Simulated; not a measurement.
# InAs: F on a As site

Aim: put F on a As site into a supercell of InAs (P6_3mc host), relax it, and see where its spin, its levels and any extra charge sit.

Program: an electronic-structure code. Level of theory: DFT PBE, scalar-relativistic, plane waves, PAW. These are calculated values, not measurements.

## 1. Starting point

Symmetry: P6_3mc, No. 186, hexagonal system. The conventional cell has a = 4.311 Å, b = 4.311 Å, c = 7.089 Å, α = 90.00°, β = 90.00°, γ = 120.00°. Around In (site symmetry 3m) lie 4 As at 2.64 to 2.65 Å. As (site symmetry 3m) is surrounded by 4 In at 2.64 to 2.65 Å.

Structure file:

```cif
data_structure
_symmetry_space_group_name_H-M 'P6_3mc'
_symmetry_Int_Tables_number 186
_cell_length_a 4.3114
_cell_length_b 4.3114
_cell_length_c 7.0888
_cell_angle_alpha 90.000
_cell_angle_beta 90.000
_cell_angle_gamma 120.000
_cell_volume 114.11
loop_
_atom_site_label
_atom_site_type_symbol
_atom_site_symmetry_multiplicity
_atom_site_Wyckoff_symbol
_atom_site_fract_x
_atom_site_fract_y
_atom_site_fract_z
_atom_site_occupancy
In1 In 2 b 0.66667 0.33333 0.00059 1
As1 As 2 b 0.66667 0.33333 0.37491 1
```

The runs take a perfect supercell of 48 atoms; the defect goes to fractional position (0.604, 0.271, 0.000).

## 2. The perfect supercell

The input, input.yaml:

```yaml
crystal:
  lattice:
    - [-6.4671, 3.733782, 7.088786]
    - [6.4671, -3.733782, 7.088786]
    - [6.4671, 11.201345, -7.088785]
  atoms:
    - { symbol: In, position: [0.416961, 0.083627, 0.0] }
    - { symbol: In, position: [0.916961, 0.583627, 0.0] }
    - { symbol: In, position: [0.750294, 0.91696, 0.166667] }
    - { symbol: In, position: [0.250294, 0.41696, 0.166667] }
    - { symbol: In, position: [0.083628, 0.750294, 0.333333] }
    - { symbol: In, position: [0.583628, 0.250294, 0.333333] }
    - { symbol: In, position: [0.416961, 0.583627, 0.5] }
    - { symbol: In, position: [0.916961, 0.083627, 0.5] }
    - { symbol: In, position: [0.750294, 0.41696, 0.666667] }
    - { symbol: In, position: [0.250294, 0.91696, 0.666667] }
    - { symbol: In, position: [0.083628, 0.250294, 0.833333] }
    - { symbol: In, position: [0.583628, 0.750294, 0.833333] }
    - { symbol: In, position: [0.833627, 0.166961, 0.0] }
    - { symbol: In, position: [0.333627, 0.666961, 0.0] }
    - { symbol: In, position: [0.16696, 0.000294, 0.166667] }
    - { symbol: In, position: [0.66696, 0.500294, 0.166667] }
    - { symbol: In, position: [0.500294, 0.833628, 0.333333] }
    - { symbol: In, position: [0.000294, 0.333628, 0.333333] }
    - { symbol: In, position: [0.833627, 0.666961, 0.5] }
    - { symbol: In, position: [0.333627, 0.166961, 0.5] }
    - { symbol: In, position: [0.16696, 0.500294, 0.666667] }
    - { symbol: In, position: [0.66696, 0.000294, 0.666667] }
    - { symbol: In, position: [0.500294, 0.333628, 0.833333] }
    - { symbol: In, position: [0.000294, 0.833628, 0.833333] }
    - { symbol: As, position: [0.604123, 0.270789, 0.0] }
    - { symbol: As, position: [0.104123, 0.770789, 0.0] }
    - { symbol: As, position: [0.937456, 0.104122, 0.166667] }
    - { symbol: As, position: [0.437456, 0.604122, 0.166667] }
    - { symbol: As, position: [0.27079, 0.937456, 0.333333] }
    - { symbol: As, position: [0.77079, 0.437456, 0.333333] }
    - { symbol: As, position: [0.604123, 0.770789, 0.5] }
    - { symbol: As, position: [0.104123, 0.270789, 0.5] }
    - { symbol: As, position: [0.937456, 0.604122, 0.666667] }
    - { symbol: As, position: [0.437456, 0.104122, 0.666667] }
    - { symbol: As, position: [0.27079, 0.437456, 0.833333] }
    - { symbol: As, position: [0.77079, 0.937456, 0.833333] }
    - { symbol: As, position: [0.020789, 0.354123, 0.0] }
    - { symbol: As, position: [0.520789, 0.854123, 0.0] }
    - { symbol: As, position: [0.354122, 0.187456, 0.166667] }
    - { symbol: As, position: [0.854122, 0.687456, 0.166667] }
    - { symbol: As, position: [0.687456, 0.02079, 0.333333] }
    - { symbol: As, position: [0.187456, 0.52079, 0.333333] }
    - { symbol: As, position: [0.020789, 0.854123, 0.5] }
    - { symbol: As, position: [0.520789, 0.354123, 0.5] }
    - { symbol: As, position: [0.354122, 0.687456, 0.666667] }
    - { symbol: As, position: [0.854122, 0.187456, 0.666667] }
    - { symbol: As, position: [0.687456, 0.52079, 0.833333] }
    - { symbol: As, position: [0.187456, 0.02079, 0.833333] }
basis:
  ecutwfc: 420
  fft_grid_basis: typed
kpoints:
  mp_grid: { grid: [1, 1, 1] }
hamiltonian:
  xc: pbe
  pseudopotentials: { kind: paw }
scf:
  occupations: { method: gaussian, width: 0.05 }
output:
  forces: true
  stress: false
  eigenvalues: true
  bader: false
  write_density: true
  volumetric_format: npy
```

Command:

```
$ dft run input.yaml --threads 8 --pin off --max-ram 16384MiB --backend cpu --events-out ev --progress --plain --runs-dir out
```

Log (excerpt; [...] marks lines left out):

```text
Warning: the atoms were moved onto the symmetric positions of the space group found under crystal.symmetry.tolerance 1.0e-5 (fractional; no operation is sought that the atoms, as they stand in a round, miss by more than twice it, and no atom is moved by as much as it), and the run uses [...]
Warning: RAYON_NUM_THREADS=8 ignored (pool sized by the plan → 8); use --threads N
[...]
Pseudopotentials: kind: paw
Pseudopotential: In, paw, valence charge 13, recommended cutoff 420 eV (normal), In.paw
Pseudopotential: As, paw, valence charge 15, recommended cutoff 420 eV (normal), As.paw
Functional definition: PBE
[...]
Crystal: 48 atoms, lattice volume = 1369.369 Å³
Basis set: ecut = 420 eV, 26801 PW (Γ), exchange–correlation on 144×144×200 points (8 copies of the dense FFT grid, shifted against one another)
[...]
SCF iter   8: F=-250905.780489 eV  HF=-250905.780489 eV  |F-HF|=3.42e-8  |Δ(HF+E_count)|=   1.32e-7  Δρ=1.47e-6  dr2=2.29e-8  ethr=1.49e-11  ⟨swp⟩=10.0  Hψ=1980  notcnv=0
[...]
SCF converged after 8 iterations
Free energy (F): -250905.780489 eV
[...]
E sigma→0 (E₀):  -250905.751317 eV
Entropy (-TS):   -0.058342 eV (-1.215 meV/atom)
Fermi energy:    7.453406 eV
[...]
--- Forces (eV/Å), atoms counted from 1 ---
  atom   1  In    -0.07460755     0.04307469     0.08275522
  atom   2  In    -0.07460755     0.04307469     0.08275522
  atom   3  In    -0.07460755     0.04307469     0.08275522
  atom   4  In    -0.07460755     0.04307469     0.08275522
  atom   5  In    -0.07460755     0.04307469     0.08275522
  atom   6  In    -0.07460755     0.04307469     0.08275522
  atom   7  In    -0.07460755     0.04307469     0.08275522
  atom   8  In    -0.07460755     0.04307469     0.08275522
[...]
--- Band table (eV) ---
[...]
```

Wall time 7.7 s (8 threads of Arm Neoverse V2, shared host); peak memory 1.8 GiB.

## 3. Relaxing the defect cell

Atoms within 3.2 Å of the site are nudged at random by about 0.03 Å, and the nearest get small starting moments, so that symmetry and spin can break.

Changes to input.yaml since step 2:

```diff
@@ -6,3 +6,3 @@
   atoms:
-    - { symbol: In, position: [0.416961, 0.083627, 0.0] }
+    - { symbol: In, position: [0.4174249399, 0.0842039987, 0.0037816429], spin: 0.5 }
     - { symbol: In, position: [0.916961, 0.583627, 0.0] }
@@ -18,6 +18,6 @@
     - { symbol: In, position: [0.583628, 0.750294, 0.833333] }
-    - { symbol: In, position: [0.833627, 0.166961, 0.0] }
+    - { symbol: In, position: [0.8321323954, 0.1703825761, -0.0012916665], spin: 0.5 }
     - { symbol: In, position: [0.333627, 0.666961, 0.0] }
     - { symbol: In, position: [0.16696, 0.000294, 0.166667] }
-    - { symbol: In, position: [0.66696, 0.500294, 0.166667] }
+    - { symbol: In, position: [0.6647772677, 0.5024986583, 0.1652306548], spin: 0.5 }
     - { symbol: In, position: [0.500294, 0.833628, 0.333333] }
@@ -28,5 +28,5 @@
     - { symbol: In, position: [0.66696, 0.000294, 0.666667] }
-    - { symbol: In, position: [0.500294, 0.333628, 0.833333] }
+    - { symbol: In, position: [0.5013242344, 0.3310898427, 0.8337281588], spin: 0.5 }
     - { symbol: In, position: [0.000294, 0.833628, 0.833333] }
-    - { symbol: As, position: [0.604123, 0.270789, 0.0] }
+    - { symbol: F, position: [0.6058352912, 0.2740241581, 0.0038392879], spin: 0.5 }
     - { symbol: As, position: [0.104123, 0.770789, 0.0] }
@@ -54,2 +54,4 @@
     - { symbol: As, position: [0.187456, 0.02079, 0.833333] }
+magnetization:
+  spin_polarized: true
 basis:
@@ -67,5 +69,10 @@
   stress: false
-  eigenvalues: true
+  eigenvalues: false
   bader: false
-  write_density: true
+  write_density: false
   volumetric_format: npy
+  populations: true
+relax:
+  adjacent_minimum: "off"
+  max_steps: 30
+  f_tol: 0.05
```

Command:

```
$ dft run input.yaml --threads 8 --pin off --max-ram 16384MiB --backend cpu --events-out ev --progress --plain --runs-dir out
```

Log (excerpt; [...] marks lines left out):

```text
settings of this run that can trade accuracy for cost: output.eigenvalues: false. Do not mix this run's numbers with those of runs without the same settings; the input reference describes each key
Warning: RAYON_NUM_THREADS=8 ignored (pool sized by the plan → 8); use --threads N
[...]
[... 2 set-up lines as earlier in the session ...]
Pseudopotential: F, paw, valence charge 7, recommended cutoff 420 eV (normal), F.paw
[... 2 set-up lines as earlier in the session ...]
[...]
WARN: the starting moments were not kept: the SCF closed with an absolute magnetisation of 2.1e-4 μB, where they sum to 2.5 μB in size (5 sites). That is at most 0.1 of that sum. Measured as dr2_m measures the in/out step, that magnetisation stands 7.1e-9 eV from none, at or under the [...]
    35     As     15.2553    -0.0000
    36     As     15.2532     0.0000
    37     As     15.2578    -0.0000
    38     As     15.2646     0.0000
    39     As     15.2586     0.0000
    40     As     15.2660     0.0000
    41     As     15.2672    -0.0000
    42     As     15.2646     0.0000
    43     As     15.2646     0.0000
    44     As     15.2660     0.0000
    45     As     15.2671    -0.0000
    46     As     15.2580     0.0000
    47     As     15.2644     0.0000
  spilling = 0.001331 (of n_electrons = 664.000000)
settings of this run that can trade accuracy for cost: output.eigenvalues: false. Do not mix this run's numbers with those of runs without the same settings; the input reference describes each key
```

Run time: 58 s. Hardware: 8 threads of Arm Neoverse V2, shared host; peak memory 3 GiB.

```
step  energy from step 1 (eV)  largest force component (eV/Å)
   1                    0.000                           0.467
   2                   -0.113                           0.394
   3                   -0.239                           0.051
   4                   -0.243                           0.038
```

(Continued in part 2 of 4.)
